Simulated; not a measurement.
# SiGeHO+ (triplet): trial inputs and their diagnosis

3 inputs are run for SiGeHO+ (triplet) as typed; the log has to tell whether the result can be used and what must change.

Method: the settings change from run to run; program: unnamed code, Gaussian basis.

23 further runs of the same task are left out: 1 for a known fault of the program, 7 that didn't finish, 15 set aside as unsound or not needed. Runs told in other sessions of the task aren't counted.

## (1) The system

The geometry is a PBE0/def2-TZVP stationary point (not a proven minimum) of the parent state, kept for this charge and spin. No spin-orbit coupling is included. The filled d shell of Ge may be among the frozen orbitals whatever the setting's name suggests.

4 atoms, charge 1, spin multiplicity 3.

Atoms are counted from 1 here; the program's logs count them from 0.

Bond lengths: Ge1–Si2 2.195 Å, Si2–O3 1.635 Å, O3–H4 0.962 Å. Angles: Ge1–Si2–O3 175.9°, Si2–O3–H4 118.2°.

## (2) Try 1

The input, in.yaml:

```yaml
crystal:
  periodic: [false, false, false]
  atoms:
    - {symbol: Ge, position_ang: [0.000006, -0.164187, 2.570072]}
    - {symbol: Si, position_ang: [-0.000013, -0.261137, 0.376882]}
    - {symbol: O, position_ang: [0.000021, -0.217096, -1.257726]}
    - {symbol: H, position_ang: [-0.000014, 0.642420, -1.689228]}
basis:
  gaussian: {orbitals: "6-31G*"}
total_charge: 1
magnetization: {spin_polarized: false, initial_magnetization: 2}
correlation: {method: fic_mrcisd_q, electrons: outside_noble_gas}
scf: {lower_state_search: off}
```

Launch:

```
> dft run in.yaml --threads 1 --pin off --events-out ev --progress --plain --max-ram 2393MiB
```

Output:

```text
Error: this correlation method needs an active space: name one as the reference
```

Wall time 0.03 s (1 thread of Arm Neoverse V1, shared host).

What is wrong: The run was refused. This method needs an active space and has none. To mend it, add an active_space block.

## (3) Try 2

The input, in.yaml:

```yaml
crystal:
  periodic: [false, false, false]
  atoms:
    - {symbol: Ge, position_ang: [0.000006, -0.164187, 2.570072]}
    - {symbol: Si, position_ang: [-0.000013, -0.261137, 0.376882]}
    - {symbol: O, position_ang: [0.000021, -0.217096, -1.257726]}
    - {symbol: H, position_ang: [-0.000014, 0.642420, -1.689228]}
basis:
  gaussian: {orbitals: cc-pVDZ}
total_charge: 1
magnetization: {spin_polarized: false, initial_magnetization: 2}
correlation: {method: mp2, electrons: outside_noble_gas}
scf: {lower_state_search: light}
multiplicity: 3
```

Same command.

Output:

```text
Error: YAML parse error: error: line 14 column 1: unknown field `multiplicity`, expected one of crystal, accuracy, basis, kpoints, hamiltonian, magnetization, projection, total_charge, correlation, batch, efield, external_charges, scf, relax, neb, saddle, md, ramp, phonons, dielectric, real_time, elastic, magnetic_configurations, gw, evaluate, workflow, output, checkpoint, execution
  --> <input>:14:1
   |
12 | correlation: {method: mp2, electrons: outside_noble_gas}
13 | scf: {lower_state_search: light}
14 | multiplicity: 3
   | ^ unknown field `multiplicity`, expected one of crystal, accuracy, basis, kpoints, hamiltonian, magnetization, projection, total_charge, correlation, batch, efield, external_charges, scf, relax, neb, saddle, md, ramp, phonons, dielectric, real_time, elastic, magnetic_configurations, gw, evaluate, workflow, output, checkpoint, execution
```

Run time: 0.03 s. Hardware: 1 thread of Arm Neoverse V1, shared host.

Diagnosis: The run was refused. The input holds a key that the program doesn't read here. To mend it, remove it or spell it as the reference does.

## (4) Try 3

The input, in.yaml:

```yaml
crystal:
  periodic: [false, false, false]
  atoms:
    - {symbol: Ge, position_ang: [0.000011, -0.310264, 4.856665]}
    - {symbol: Si, position_ang: [-0.000025, -0.493471, 0.712194]}
    - {symbol: O, position_ang: [0.000040, -0.410246, -2.376725]}
    - {symbol: H, position_ang: [-0.000026, 1.213981, -3.192134]}
basis:
  gaussian: {orbitals: STO-3G}
total_charge: 1
magnetization: {spin_polarized: true, initial_magnetization: 2}
hamiltonian: {xc: {name: PBE}}
correlation: {method: bccd, electrons: outside_noble_gas}
output: {forces: true}
```

The command is unchanged.

Output:

```text
Functional definition: PBE
  name "PBE"
  cite "Perdew, Burke & Ernzerhof, Phys. Rev. Lett. 77, 3865 (1996) doi:10.1103/PhysRevLett.77.3865"
  parent pbe
  parameter kappa = 0.804
  parameter beta = 0.06672455060314922
  exchange = pbe_x(kappa = kappa, mu = beta*pi^2/3)
  correlation = pbe_c(beta = beta)
336 factors; integrals over basis functions are off by at most 4.0e-5 eV
mean field evaluation 1: about -64030.6146 eV, gradient 1.6e2 eV
mean field evaluation 2: about -64030.6081 eV, gradient 1.6e2 eV
mean field evaluation 4: about -65539.7896 eV, gradient 3.5e1 eV
mean field evaluation 8: about -65459.0093 eV, gradient 6.7e1 eV
mean field evaluation 16: about -65648.1983 eV, gradient 5.2e0 eV
mean field evaluation 32: about -65649.9353 eV, gradient 3.7e-1 eV
mean field evaluation 64: about -65649.9805 eV, gradient 3.0e-3 eV
mean field evaluation 96: about -65649.9832 eV, gradient 2.1e-2 eV
mean field evaluation 128: about -65649.9833 eV, gradient 2.1e-8 eV
mean field evaluation 160: about -65649.0224 eV, gradient 3.8e0 eV
mean field evaluation 192: about -65649.9835 eV, gradient 1.6e-5 eV
mean field evaluation 224: about -65646.2961 eV, gradient 9.3e0 eV
mean field evaluation 256: about -65650.3542 eV, gradient 6.8e-2 eV
mean field evaluation 288: about -65650.3774 eV, gradient 1.3e-9 eV
mean field evaluation 320: about -65601.0259 eV, gradient 5.9e1 eV
mean field evaluation 352: about -65650.3759 eV, gradient 5.9e-2 eV
mean field evaluation 384: about -65650.3770 eV, gradient 1.5e-1 eV
mean field evaluation 416: about -65649.6001 eV, gradient 7.4e0 eV
mean field evaluation 448: about -65650.3444 eV, gradient 1.3e0 eV
mean field evaluation 480: about -65650.4431 eV, gradient 1.3e-2 eV
mean field evaluation 512: about -65650.4445 eV, gradient 5.6e-8 eV
mean field evaluation 544: about -65650.3724 eV, gradient 3.0e-2 eV
mean field evaluation 576: about -65650.4111 eV, gradient 6.5e-1 eV
mean field evaluation 608: about -65650.4433 eV, gradient 6.5e-3 eV
mean field evaluation 640: about -65650.4446 eV, gradient 6.5e-4 eV
Error: SIGTERM received: run cancelled behind 656 evaluations of the mean field
```

It took 79 s on 1 thread of Arm Neoverse V1, shared host.

What is wrong: The run was cut at its time limit. The coordinates are scaled by the bohr-ångström factor. The shortest distance is 1.82 Å, against 0.96 Å in the geometry of step 1. To mend it, restore the coordinates in ångström.

## (5) How the runs ended

```
try                  level                  ended                                                     cause    time
  1  'fic_mrcisd_q'/6-31G*                refused            this method needs an active space and has none  0.03 s
  2    MP2 on ROHF/cc-pVDZ                refused  the input holds a key that the program doesn't read here  0.03 s
  3            BCCD/STO-3G  cut at its time limit    the coordinates are scaled by the bohr-ångström factor    79 s
```

2 refused, 1 cut at its time limit.
